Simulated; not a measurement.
Here is a calculation.

File input.yaml:

```yaml
crystal:
  lattice:
    - [4.61, 0.0, 0.0]
    - [-2.305, 3.9923771114, 0.0]
    - [0.0, 0.0, 2.72]
  atoms:
    - { symbol: Au, position: [0.6666666667, 0.3333333333, 0.5] }
    - { symbol: Au, position: [0.3333333333, 0.6666666667, 0.5] }
    - { symbol: Nb, position: [0.0, 0.0, 0.0] }
hamiltonian:
  xc: pbesol
  pseudopotentials: { kind: paw_fr }
magnetization:
  noncollinear: true
  spin_orbit: true
kpoints:
  mp_grid: { grid: [7, 7, 10] }
  band_path:
    path:
      - [[0.0, 0.0, 0.0], [0.5, 0.0, 0.0], [0.3333333333, 0.3333333333, 0.0], [0.0, 0.0, 0.0], [0.0, 0.0, 0.5], [0.5, 0.0, 0.5], [0.3333333333, 0.3333333333, 0.5], [0.0, 0.0, 0.5]]
      - [[0.5, 0.0, 0.5], [0.5, 0.0, 0.0]]
      - [[0.3333333333, 0.3333333333, 0.0], [0.3333333333, 0.3333333333, 0.5]]
    npoints: 14
scf:
  occupations: { method: fermi_dirac, width: 0.05 }
  n_extra_bands: 7
output:
  forces: true
  stress: true
  eigenvalues: true
  fatbands: false
```

Potentials or basis: built-in PAW.

Launch:

```sh
$ dft run input.yaml --threads 2 --pin off --max-ram 5632MiB --backend cpu --events-out ev --progress --plain --runs-dir out
```

(1) Predict the pressure.

(2) What does it give for the band gap on the k mesh?

Results:

(1) 0.5 GPa.

(2) none (metal or under the smearing width).

Caveat: the PAW data sets come from PBE, with cores solved anew for the run's functional, which leaves a small shift of forces and pressure.

Run time: the PBEsol band structure with spin-orbit coupling behind this (3 atoms in its input) needed 51 s of wall time on 2 threads of Intel Xeon at 2.5 GHz (Skylake/Cascade Lake), with a peak memory of 0.67 GiB. The host was shared with other jobs. The program was a development build.
